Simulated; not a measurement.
IrRu under changes of volume

One of the cells (13.932 Å³/atom); the others are scaled copies at fixed shape and fractional positions:

```
CELL_PARAMETERS angstrom
1.34814 0.77835 4.42578
-1.34814 0.77835 4.42578
0.00000 -1.55670 4.42578
ATOMIC_POSITIONS crystal
Ir 0.00000 0.00000 0.00000
Ru 0.50000 0.50000 0.50000
```

The cell comes from a database or a generator and needn't be the stable form of this composition.

```yaml
Program: an electronic-structure code
Functional: r2SCAN
Potentials_or_basis: built-in PAW
Cutoff: "500 eV (not typed: the program's choice for these potentials)"
k_mesh: 11 × 11 × 11
Occupations: fermi-dirac, width 0.05 eV
Spin: no spin polarisation
```

```csv
volume (Å³/atom),energy over the lowest point (meV/atom),pressure (GPa)
13.096,?,?
13.375,19.32,13.8
13.654,2.82,5.5
13.932,0.00,-1.9
14.211,9.30,-8.5
14.490,29.36,-14.3
14.768,58.94,-19.4
```

Question: What does the run at 13.096 Å³/atom give?

Answer: Energy over the lowest point 51.22 meV/atom; pressure 23.2 GPa.

Worked out: A Birch-Murnaghan fit of order 3 (a polynomial in V^(-2/3)) to the other rows has its minimum at 13.85 Å³/atom with B0 = V·E''(V) = 358 GPa and B' = 4.9 at fixed shape and positions, which overstates the stiffness. It gives 51.20 meV/atom at 13.096 Å³/atom, against the run's 51.22, and -dE/dV = 23.1 GPa, against 23.2.

Energies are extrapolated to zero smearing.

Caveats: the PAW data sets come from PBE, with cores solved anew for the run's functional, which leaves a small shift of forces and pressure.

Time and hardware: 7 timed runs behind this (r2SCAN single point; inputs of 2 atoms) took 4.7 to 8 s of wall time each (median 4.8 s), on 2 threads of Arm Neoverse V2. Launch command: `dft run input.yaml --threads 2 --pin off --max-ram 5632MiB --backend cpu --events-out ev --progress --plain --runs-dir out`. The hosts were shared, so the times are rough. The program was a development build.
